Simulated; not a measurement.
# KRe3Pt2: from a guess to a relaxed structure, part 3 of 4

Where does this trial cell of KRe3Pt2 go when cell and atoms are let free?

DFT PBE, scalar-relativistic, plane waves, PAW. Earlier steps stand in the parts before.

## (4) Another rough relaxation

The end of the coarse run is made exact in the group found at a tolerance of 0.06 Å and reduced to its primitive cell.

Contents of input.yaml:

```yaml
crystal:
  lattice:
    - [5.296297188, 0.0, 0.0]
    - [-2.648148594, 4.5867279108, 0.0]
    - [0.0, 0.0, 4.5519785754]
  atoms:
    - { symbol: K, position: [0.0, 0.0, 0.0] }
    - { symbol: Re, position: [0.5, 0.0, 0.5] }
    - { symbol: Re, position: [0.5, 0.5, 0.5] }
    - { symbol: Re, position: [0.0, 0.5, 0.5] }
    - { symbol: Pt, position: [0.3333333333, 0.6666666667, 0.0] }
    - { symbol: Pt, position: [0.6666666667, 0.3333333333, 0.0] }
basis:
  ecutwfc: 420
kpoints:
  mp_grid: { grid: [6, 6, 4] }
hamiltonian:
  xc: pbe
scf:
  occupations: { method: gaussian, width: 0.1 }
  lower_state_search: "off"
output:
  forces: true
  stress: true
  eigenvalues: true
relax:
  adjacent_minimum: "off"
  f_tol: 0.04
  max_steps: 70
  cell: { stress_tol: 0.4 }
```

Command:

```console
$ dft run input.yaml --threads 1 --pin off --max-ram 2560MiB --backend cpu --events-out ev --progress --plain --runs-dir out
```

The log of the run:

```text
Warning: RAYON_NUM_THREADS=1 ignored (pool sized by the plan → 1); use --threads N
Engine: dft, x86_64-unknown-linux-gnu
Pseudopotentials: kind: paw
Pseudopotential: K, paw, valence charge 9, recommended cutoff 420 eV (normal), K.paw
Pseudopotential: Re, paw, valence charge 15, recommended cutoff 420 eV (normal), Re.paw
Pseudopotential: Pt, paw, valence charge 18, recommended cutoff 420 eV (normal), Pt.paw
Functional definition: PBE
  parameter kappa = 0.804
  parameter beta = 0.06672455060314922
  exchange = pbe_x(kappa = kappa, mu = beta*pi^2/3)
  correlation = pbe_c(beta = beta)
Crystal: 6 atoms, lattice volume = 110.580 Å³
Basis set: ecut = 420 eV, 2181 PW (Γ), exchange–correlation on 72×72×64 points (8 copies of the dense FFT grid, shifted against one another)
Bands: 54, of which v1, the nominal top of the filled ones, is band 45 counted from 1 (44 counted from 0)
Symmetry: 24 space group operations
Space group: P6/mmm (ITA 191), of the structure as read, at distance tolerance 4.8e-5 Å
k-points: 21 of 144
Non-local potential: K, projectors of the file, l = 0: 3, l = 1: 2, l = 2: 2
Non-local potential: Re, projectors of the file, l = 0: 3, l = 1: 2, l = 2: 2, l = 3: 1
Non-local potential: Pt, projectors of the file, l = 0: 3, l = 1: 2, l = 2: 2, l = 3: 1
PAW form: soft (Blöchl's): semilocal exchange-correlation on the pseudo side does not see the compensation charge
PAW one-centre angular grid: K, 110 points (default); XC on 64 Gauss nodes
PAW one-centre angular grid: Re, 590 points (default); XC on 64 Gauss nodes
PAW one-centre angular grid: Pt, 590 points (default); XC on 64 Gauss nodes
Initial density: superposition of atomic densities (neutral atoms: chi_scale 0, normalization atom), corrected by the library's trained network
Initial wavefunctions: pseudopotential atomic-orbital guess
Functional: x = pbe(κ = 0.804, μ = 0.2195149727645171), c = pbe(β = 0.06672455060314922)
SCF iter   1: F=—  HF=-59184.686017 eV  |F-HF|=—  |Δ(HF+E_count)|=         —  Δρ=9.68e-3  dr2=1.96e-1  ethr=1.77e-3  ⟨swp⟩=5.5  Hψ=3925  notcnv=0
preconditioner: auto → Kerker (q_TF=auto, 2.636 Å⁻¹)  [metal: Δε(μ)=0.017 eV  Ē_g=6.314 eV  σ=0.100 eV  W_gap=0.10  n_scr=26 (ndim 8)  ℏωp=24.5 eV  f_vac=0.004  D(μ)=5.12/eV (n_scr^D=46)]
SCF iter   2: F=—  HF=-59184.666482 eV  |F-HF|=—  |Δ(HF+E_count)|=   1.95e-2  Δρ=4.94e-3  dr2=6.07e-2  ethr=2.18e-4  ⟨swp⟩=1.0  Hψ=1323  notcnv=0
SCF iter   3: F=—  HF=-59184.656156 eV  |F-HF|=—  |Δ(HF+E_count)|=   1.03e-2  Δρ=1.00e-3  dr2=3.23e-3  ethr=6.74e-5  ⟨swp⟩=1.5  Hψ=1168  notcnv=0
SCF iter   4: F=—  HF=-59184.655230 eV  |F-HF|=—  |Δ(HF+E_count)|=   9.26e-4  Δρ=3.72e-4  dr2=4.62e-4  ethr=3.58e-6  ⟨swp⟩=2.0  Hψ=1355  notcnv=0
SCF iter   5: F=—  HF=-59184.655103 eV  |F-HF|=—  |Δ(HF+E_count)|=   1.27e-4  Δρ=1.25e-4  dr2=3.53e-5  ethr=5.13e-7  ⟨swp⟩=2.0  Hψ=1479  notcnv=0
SCF iter   6: F=—  HF=-59184.655134 eV  |F-HF|=—  |Δ(HF+E_count)|=   3.16e-5  Δρ=3.71e-5  dr2=1.80e-6  ethr=3.92e-8  ⟨swp⟩=2.0  Hψ=1549  notcnv=0
SCF iter   7: F=-59184.655135 eV  HF=-59184.655135 eV  |F-HF|=3.56e-8  |Δ(HF+E_count)|=   8.26e-7  Δρ=8.65e-6  dr2=7.02e-8  ethr=1.11e-10  ⟨swp⟩=7.5  Hψ=4949  notcnv=0
SCF 1 converged in 7 iterations: F = -59184.655135 eV  dr2 = 7.02e-8
relax step   1: F+E_penalty+E_count = -59184.65513523 eV  Δ(F+E_penalty+E_count) = +0.000e0 eV  max|allowed force component| = 4.163e-17 eV/Å  Δτ_max = 0.0000 Å  P = +0.085 GPa  Ω = 110.580 Å³  (7 SCF iters, dr2 threshold 1.00e-7 eV, accepted)
Crystal: 6 atoms, lattice volume = 110.654 Å³
Basis set: ecut = 420 eV, 2193 PW (Γ), exchange–correlation on 72×72×64 points (8 copies of the dense FFT grid, shifted against one another)
Initial density: handed on by an earlier stage of this run
Initial wavefunctions: those handed on with the density
iter 1 solved again at ethr=8.94e-6 eV; its pass at ethr=3.10e-3 eV (dr2=8.04e-3 eV) is discarded
SCF iter   1: F=—  HF=-59184.658304 eV  |F-HF|=—  |Δ(HF+E_count)|=         —  Δρ=2.39e-3  dr2=8.77e-3  ethr=8.94e-6  ⟨swp⟩=2.0  Hψ=5072  notcnv=0
preconditioner: auto → Kerker (q_TF=auto, 2.636 Å⁻¹)  [metal: Δε(μ)=0.067 eV  Ē_g=6.287 eV  σ=0.100 eV  W_gap=0.35  n_scr=26 (ndim 8)  ℏωp=24.5 eV  f_vac=0.004  D(μ)=4.85/eV (n_scr^D=46)]
SCF iter   2: F=—  HF=-59184.657427 eV  |F-HF|=—  |Δ(HF+E_count)|=   8.77e-4  Δρ=1.19e-3  dr2=1.98e-3  ethr=8.94e-6  ⟨swp⟩=1.0  Hψ=1134  notcnv=0
SCF iter   3: F=—  HF=-59184.657190 eV  |F-HF|=—  |Δ(HF+E_count)|=   2.36e-4  Δρ=1.85e-4  dr2=4.52e-5  ethr=2.21e-6  ⟨swp⟩=1.5  Hψ=1159  notcnv=0
SCF iter   4: F=—  HF=-59184.657219 eV  |F-HF|=—  |Δ(HF+E_count)|=   2.82e-5  Δρ=4.56e-5  dr2=5.79e-6  ethr=5.02e-8  ⟨swp⟩=2.4  Hψ=1803  notcnv=0
SCF iter   5: F=—  HF=-59184.657218 eV  |F-HF|=—  |Δ(HF+E_count)|=   7.53e-7  Δρ=1.62e-5  dr2=6.41e-7  ethr=6.44e-9  ⟨swp⟩=2.0  Hψ=1371  notcnv=0
SCF iter   6: F=-59184.657218 eV  HF=-59184.657218 eV  |F-HF|=1.27e-8  |Δ(HF+E_count)|=   3.06e-9  Δρ=6.38e-6  dr2=8.50e-8  ethr=6.67e-10  ⟨swp⟩=4.0  Hψ=3494  notcnv=0
SCF 2 converged in 6 iterations: F = -59184.657218 eV  dr2 = 8.50e-8
relax step   2: F+E_penalty+E_count = -59184.65721793 eV  Δ(F+E_penalty+E_count) = -2.083e-3 eV  max|allowed force component| = 4.009e-17 eV/Å  Δτ_max = 0.0000 Å  P = -0.428 GPa  Ω = 110.654 Å³  energy of the carried Pulay correction = -1.308e-4 eV  (6 SCF iters, dr2 threshold 6.00e-7 eV, accepted)
Crystal: 6 atoms, lattice volume = 110.452 Å³
iter 1 solved again at ethr=3.40e-6 eV; its pass at ethr=3.10e-3 eV (dr2=3.06e-3 eV) is discarded
SCF iter   1: F=—  HF=-59184.662069 eV  |F-HF|=—  |Δ(HF+E_count)|=         —  Δρ=1.30e-3  dr2=3.23e-3  ethr=3.40e-6  ⟨swp⟩=2.9  Hψ=4659  notcnv=0
preconditioner: auto → Kerker (q_TF=auto, 2.637 Å⁻¹)  [metal: Δε(μ)=0.063 eV  Ē_g=6.291 eV  σ=0.100 eV  W_gap=0.32  n_scr=26 (ndim 8)  ℏωp=24.5 eV  f_vac=0.004  D(μ)=4.81/eV (n_scr^D=46)]
SCF iter   2: F=—  HF=-59184.661757 eV  |F-HF|=—  |Δ(HF+E_count)|=   3.13e-4  Δρ=6.18e-4  dr2=7.24e-4  ethr=3.40e-6  ⟨swp⟩=1.0  Hψ=1135  notcnv=0
SCF iter   3: F=—  HF=-59184.661660 eV  |F-HF|=—  |Δ(HF+E_count)|=   9.66e-5  Δρ=1.03e-4  dr2=2.18e-5  ethr=8.05e-7  ⟨swp⟩=1.6  Hψ=1205  notcnv=0
SCF iter   4: F=—  HF=-59184.661686 eV  |F-HF|=—  |Δ(HF+E_count)|=   2.56e-5  Δρ=2.61e-5  dr2=1.60e-6  ethr=2.42e-8  ⟨swp⟩=2.0  Hψ=1502  notcnv=0
iter 5 did not close the SCF: its close was put off for the readings that it lacked (scf_convergence_deferred on its scf_iter line)
SCF iter   5: F=-59184.661685 eV  HF=-59184.661685 eV  |F-HF|=8.56e-8  |Δ(HF+E_count)|=   3.20e-7  Δρ=9.86e-6  dr2=2.52e-7  ethr=1.78e-9  ⟨swp⟩=2.0  Hψ=1594  notcnv=0
SCF iter   6: F=-59184.661685 eV  HF=-59184.661685 eV  |F-HF|=4.15e-9  |Δ(HF+E_count)|=   1.93e-8  Δρ=3.90e-6  dr2=3.02e-8  ethr=2.80e-10  ⟨swp⟩=2.0  Hψ=3657  notcnv=0
SCF 3 converged in 6 iterations: F = -59184.661685 eV  dr2 = 3.02e-8
relax step   3: F+E_penalty+E_count = -59184.66168531 eV  Δ(F+E_penalty+E_count) = -4.467e-3 eV  max|allowed force component| = 9.252e-18 eV/Å  Δτ_max = 0.0000 Å  P = +0.060 GPa  Ω = 110.452 Å³  energy of the carried Pulay correction = +1.799e-5 eV  (6 SCF iters, dr2 threshold 6.00e-7 eV, accepted)
Initial wavefunctions: pseudopotential atomic-orbital guess (no wavefunctions were taken with the density)
iter 1 solved again at ethr=7.55e-8 eV; its pass at ethr=3.10e-3 eV (dr2=6.80e-5 eV) is discarded
SCF iter   1: F=—  HF=-59184.661626 eV  |F-HF|=—  |Δ(HF+E_count)|=         —  Δρ=3.92e-5  dr2=1.37e-7  ethr=7.55e-8  ⟨swp⟩=3.9  Hψ=6823  notcnv=0
preconditioner: auto → Kerker (q_TF=auto, 2.637 Å⁻¹)  [metal: Δε(μ)=0.074 eV  Ē_g=6.296 eV  σ=0.100 eV  W_gap=0.39  n_scr=26 (ndim 8)  ℏωp=24.5 eV  f_vac=0.004  D(μ)=4.85/eV (n_scr^D=46)]
SCF iter   2: F=—  HF=-59184.661658 eV  |F-HF|=—  |Δ(HF+E_count)|=   3.19e-5  Δρ=1.99e-5  dr2=4.46e-8  ethr=1.52e-10  ⟨swp⟩=2.1  Hψ=1978  notcnv=0
SCF iter   3: F=—  HF=-59184.661659 eV  |F-HF|=—  |Δ(HF+E_count)|=   1.58e-6  Δρ=1.53e-6  dr2=5.95e-9  ethr=4.95e-11  ⟨swp⟩=2.8  Hψ=1988  notcnv=0
iter 4 did not close the SCF: its close was put off for the readings that it lacked (scf_convergence_deferred on its scf_iter line)
SCF iter   4: F=-59184.661659 eV  HF=-59184.661659 eV  |F-HF|=1.24e-10  |Δ(HF+E_count)|=  4.00e-10  Δρ=7.52e-7  dr2=1.60e-9  ethr=6.61e-12  ⟨swp⟩=2.0  Hψ=1232  notcnv=0
iter 5 did not close the SCF: its close was put off for the readings that it lacked (scf_convergence_deferred on its scf_iter line)
SCF iter   5: F=-59184.661659 eV  HF=-59184.661659 eV  |F-HF|=1.46e-11  |Δ(HF+E_count)|=  2.62e-10  Δρ=2.37e-7  dr2=9.11e-11  ethr=1.78e-12  ⟨swp⟩=2.0  Hψ=1563  notcnv=0
SCF iter   6: F=-59184.661659 eV  HF=-59184.661659 eV  |F-HF|=2.18e-11  |Δ(HF+E_count)|=  2.18e-11  Δρ=5.15e-8  dr2=4.12e-12  ethr=1.00e-12  ⟨swp⟩=2.0  Hψ=2807  notcnv=0
SCF 4 converged in 6 iterations: F = -59184.661659 eV  dr2 = 4.12e-12
relax step   4: F+E_penalty+E_count = -59184.66165944 eV  Δ(F+E_penalty+E_count) = +2.587e-5 eV  max|allowed force component| = 1.542e-17 eV/Å  Δτ_max = 0.0000 Å  P = +0.059 GPa  Ω = 110.452 Å³  stress off target by 6.68e-2 GPa  SCF on the basis re-selected at this cell (its energy is not comparable with the rows above)  (6 SCF iters)
basis re-selected at this cell: Δ(F+E_penalty+E_count) = +2.587e-5 eV, ΔP = -0.001 GPa vs the last step (what re-selecting the basis moved, of the pressure what is left beyond the Pulay correction that the steps carried, after the strain that the cell walked since its last selection, with what the two solves' SCF thresholds leave and, on support functions, any second-order correction that the steps lacked; it is no measure of the basis error at this ecutwfc). This SCF's stress stands 6.68e-2 GPa from its target on what of the cell is left free (relax.cell.stress_tol is 4.00e-1 GPa) and its largest allowed force component is 1.54e-17 eV/Å (relax.f_tol is 4.00e-2 eV/Å): within both
SCF converged after 6 iterations
Free energy (F): -59184.661659 eV
Harris-Foulkes:  -59184.661659 eV  (|F-HF|=2.18e-11)
Internal energy: -59184.637429 eV  (E = F + TS)
E sigma→0 (E₀):  -59184.649544 eV
Entropy (-TS):   -0.024231 eV (-4.038 meV/atom)
Fermi energy:    17.020857 eV
--- Per-component energies (eV) ---
  E_band       = -987.725673
  E_kinetic    = 3145.053404
  E_local      = -8030.768118  (includes V_loc(G=0)·N_el)
  E_nonlocal   = 563.571463
  E_hartree    = 3025.198744
  E_xc         = -1865.896788
  E_vxc        = -1676.657013  (∫ρ·V_xc dr)
  E_paw        = -45668.530952  (= ΣΔE_a)
  E_vpaw       = -1039.323159  (= ΣTr[D̂ρ^β])
  E_aug_tail   = 0.000225  (compensation charges beyond the density's cutoff)
  E_ewald      = -10353.265406
  E_smearing   = -0.024231  (= −TS)
  E_closure    = 0.000000  (closes the sum)
  Σ components = -59184.661659   (vs F -59184.661659, Δ=0.00e0)
--- Forces (eV/Å), atoms counted from 1 ---
  atom   1  K      0.00000000     0.00000000     0.00000000
  atom   2  Re    -0.00000000    -0.00000000     0.00000000
  atom   3  Re     0.00000000     0.00000000     0.00000000
  atom   4  Re     0.00000000     0.00000000     0.00000000
  atom   5  Pt     0.00000000     0.00000000    -0.00000000
  atom   6  Pt     0.00000000     0.00000000     0.00000000
  max |Σ_I F_I| component: 1.85e-17 eV/Å
--- Stress (GPa, compression-positive) ---
        0.066773       0.000000       0.000000
        0.000000       0.066773      -0.000000
        0.000000      -0.000000       0.044942
  P = ⅓ Tr σ = 0.0595 GPa (0.595 kbar)
--- Band table (eV; the first three rows and the last of 21) ---
  k-point 0: bands = ["-81.2394", "-81.2355", "-63.0959", "-62.9964", "-62.9964", "-35.7105", "-35.6937", "-35.3696", "-35.3696", "-35.3118", "-35.3118", "-25.7333", "-25.1659", "-25.1659", "-24.9893", "-24.8495", "-24.8495", "-24.5272", "-24.4472", "-24.4472", "-11.5849", "4.6275", "4.6275", "4.8139", "8.1973", "11.0387", "12.5580", "12.5580", "12.5801", "12.8138", "12.8138", "13.0806", "13.0806", "13.2282", "13.2575", "13.4535", "13.4535", "14.6343", "14.6343", "14.7425", "16.6730", "16.6730", "16.9844", "16.9844", "18.2646", "18.3335", "18.4313", "18.4313", "18.5934", "19.6314", "19.6314", "20.7892", "20.7892", "22.1050"]
  k-point 1: bands = ["-81.2394", "-81.2355", "-63.0960", "-62.9964", "-62.9964", "-35.7073", "-35.6953", "-35.3705", "-35.3705", "-35.3116", "-35.3116", "-25.7271", "-25.1664", "-25.1664", "-24.9996", "-24.8467", "-24.8467", "-24.5271", "-24.4474", "-24.4474", "-11.5829", "4.6202", "4.6202", "4.7423", "8.8148", "10.9370", "11.3465", "12.0092", "12.0092", "12.9932", "12.9932", "13.2121", "13.2121", "13.3516", "14.1392", "14.1392", "14.1813", "14.4024", "14.4024", "15.5306", "16.2823", "16.6236", "16.6236", "17.5805", "17.5805", "18.2831", "18.4815", "18.4815", "18.6751", "18.7914", "18.7914", "20.9661", "20.9661", "22.0119"]
  k-point 2: bands = ["-81.2394", "-81.2355", "-63.0961", "-62.9964", "-62.9964", "-35.7041", "-35.6970", "-35.3714", "-35.3714", "-35.3114", "-35.3114", "-25.7210", "-25.1670", "-25.1670", "-25.0099", "-24.8440", "-24.8440", "-24.5271", "-24.4478", "-24.4478", "-11.5808", "4.6129", "4.6129", "4.6754", "9.7199", "10.2448", "11.5755", "11.5755", "11.7485", "13.2722", "13.4321", "13.6232", "13.6232", "13.7066", "13.7066", "14.0274", "14.0274", "14.1558", "14.1558", "14.8028", "15.9076", "15.9076", "17.0019", "18.2339", "18.4911", "18.4911", "18.8916", "18.8980", "18.8980", "19.4202", "19.4202", "19.8227", "19.8227", "20.5843"]
  k-point 20: bands = ["-81.2374", "-81.2374", "-63.0464", "-63.0464", "-62.9964", "-35.7004", "-35.7004", "-35.3769", "-35.3415", "-35.3415", "-35.3060", "-25.2432", "-25.2432", "-24.9901", "-24.9274", "-24.9274", "-24.8442", "-24.7109", "-24.7109", "-24.6384", "-11.5782", "4.6070", "4.6070", "4.7184", "11.3893", "11.3893", "11.7716", "11.7716", "11.9536", "12.8052", "13.1968", "13.1968", "13.3142", "13.5137", "13.5137", "14.9510", "15.0917", "15.0917", "15.2238", "15.2238", "15.5943", "15.7690", "16.1905", "16.5606", "16.5606", "16.7560", "16.7560", "17.5356", "18.3546", "18.3546", "18.9720", "19.5743", "19.5743", "20.0909"]
--- Relaxed structure (3 steps of the walk, 3 accepted, 1 SCFs on fresh bases) ---
  F+E_penalty+E_count = -59184.66165944 eV   max|allowed force component| = 1.542e-17 eV/Å   (the final SCF, on the basis selected at the relaxed cell)
  cell:  # Å, volume = 110.4523 Å³
    - [5.274331093747847, 0.0, 0.0]
    - [-2.6371655468739235, 4.567704715155712, 0.0]
    - [0.0, 0.0, 4.584684935753321]
  atoms:
    - { symbol: K, position: [7.5038119282531245e-34, -8.055218070420684e-36, 0.0] }
    - { symbol: Re, position: [0.49999999999999994, 4.6180820340375107e-35, 0.5] }
    - { symbol: Re, position: [0.5, 0.5, 0.5] }
    - { symbol: Re, position: [2.7755575615628914e-17, 0.5, 0.5] }
    - { symbol: Pt, position: [0.33333333333333337, 0.6666666666666669, 0.0] }
    - { symbol: Pt, position: [0.6666666666666667, 0.33333333333333337, 0.0] }
```

Run time: 56 s. Hardware: 1 thread of Intel Xeon at 2.50GHz (Skylake/Cascade Lake), shared host; peak memory 0.47 GiB.

Relaxation path:

```
step  E - E(step 1) (eV/cell)  largest force component (eV/Å)  pressure (GPa)  volume (Å³)
   1                   0.0000                          0.0000            0.09       110.58
   2                  -0.0021                          0.0000           -0.43       110.65
   3                  -0.0065                          0.0000            0.06       110.45
   4                  -0.0065                          0.0000            0.06       110.45
```

Step 1 is the start. Step 4 repeats the geometry before it on a plane-wave basis chosen anew for that cell, so its energy need not be comparable with the rows above.

|  | before | after | change |
| --- | --- | --- | --- |
| a (Å) | 5.296 | 5.274 | -0.4 % |
| b (Å) | 5.296 | 5.274 | -0.4 % |
| c (Å) | 4.552 | 4.585 | +0.7 % |
| volume (Å³/atom) | 18.43 | 18.41 | -0.1 % |
| shortest distance (Å) | 2.648 | 2.637 | -0.4 % |
| space group (0.01 Å) | P6/mmm | P6/mmm | same |

Forces and stress were held to the start's 24 operations: a distortion of lower symmetry was not tested.

## (5) Spin check on a coarse mesh

Contents of input.yaml:

```yaml
crystal:
  lattice:
    - [5.2743310937, 0.0, 0.0]
    - [-2.6371655469, 4.5677047152, 0.0]
    - [0.0, 0.0, 4.5846849358]
  atoms:
    - { symbol: K, position: [0.0, 0.0, 0.0] }
    - { symbol: Re, position: [0.5, 0.0, 0.5], spin: 1.0 }
    - { symbol: Re, position: [0.5, 0.5, 0.5], spin: 1.0 }
    - { symbol: Re, position: [0.0, 0.5, 0.5], spin: 1.0 }
    - { symbol: Pt, position: [0.3333333333, 0.6666666667, 0.0] }
    - { symbol: Pt, position: [0.6666666667, 0.3333333333, 0.0] }
basis:
  ecutwfc: 420
kpoints:
  mp_grid: { grid: [6, 6, 4] }
hamiltonian:
  xc: pbe
scf:
  occupations: { method: gaussian, width: 0.1 }
  lower_state_search: "off"
output:
  forces: true
  stress: true
  eigenvalues: true
  populations: true
magnetization:
  spin_polarized: true
```

Command:

```console
$ dft run input.yaml --threads 1 --pin off --max-ram 2560MiB --backend cpu --events-out ev --progress --plain --runs-dir out
```

The log of the run (excerpt; [...] marks lines left out):

```text
[...]
SCF converged after 15 iterations
Magnetization: 0.0000 μB (45.0000 up, 45.0000 down)
Absolute magnetization: 0.0000 μB (∫|ρ↑−ρ↓|, with the PAW one-centre terms)
Spin contamination: 0.0000 ħ² per cell (⟨S²⟩ above its minimum at these occupations)
[...]
        0.000000       0.066778       0.000000
        0.000000       0.000000       0.044943
  P = ⅓ Tr σ = 0.0595 GPa (0.595 kbar)
--- Band table (eV; the first three rows and the last of 42) ---
[...]
--- Löwdin populations: 6 sites ---
  site symbol       q [e]    m [muB]
     0      K      8.5188     0.0000
     1     Re     14.9591     0.0000
     2     Re     14.9591     0.0000
     3     Re     14.9591     0.0000
     4     Pt     17.9339     0.0000
     5     Pt     17.9339     0.0000
  spilling = 0.008180 (of n_electrons = 90.000000)
```

Run time: 47 s. Hardware: 1 thread of Intel Xeon at 2.50GHz (Skylake/Cascade Lake), shared host; peak memory 0.53 GiB.

Per atom:

```
atom  Löwdin electrons
  K1              8.52
 Re2             14.96
 Re3             14.96
 Re4             14.96
 Pt5             17.93
 Pt6             17.93
```

The Löwdin counts miss 0.73 of the 90 electrons, which the atomic orbitals do not span, so they are no charges.

The same cell is solved with trial moments on Re. The largest site moment that stays is 0.00 μB and the cell's total 0.00 μB. The workflow keeps spin only above 0.25 μB on a site, so the next run goes without spin.

(Continued in part 4 of 4.)
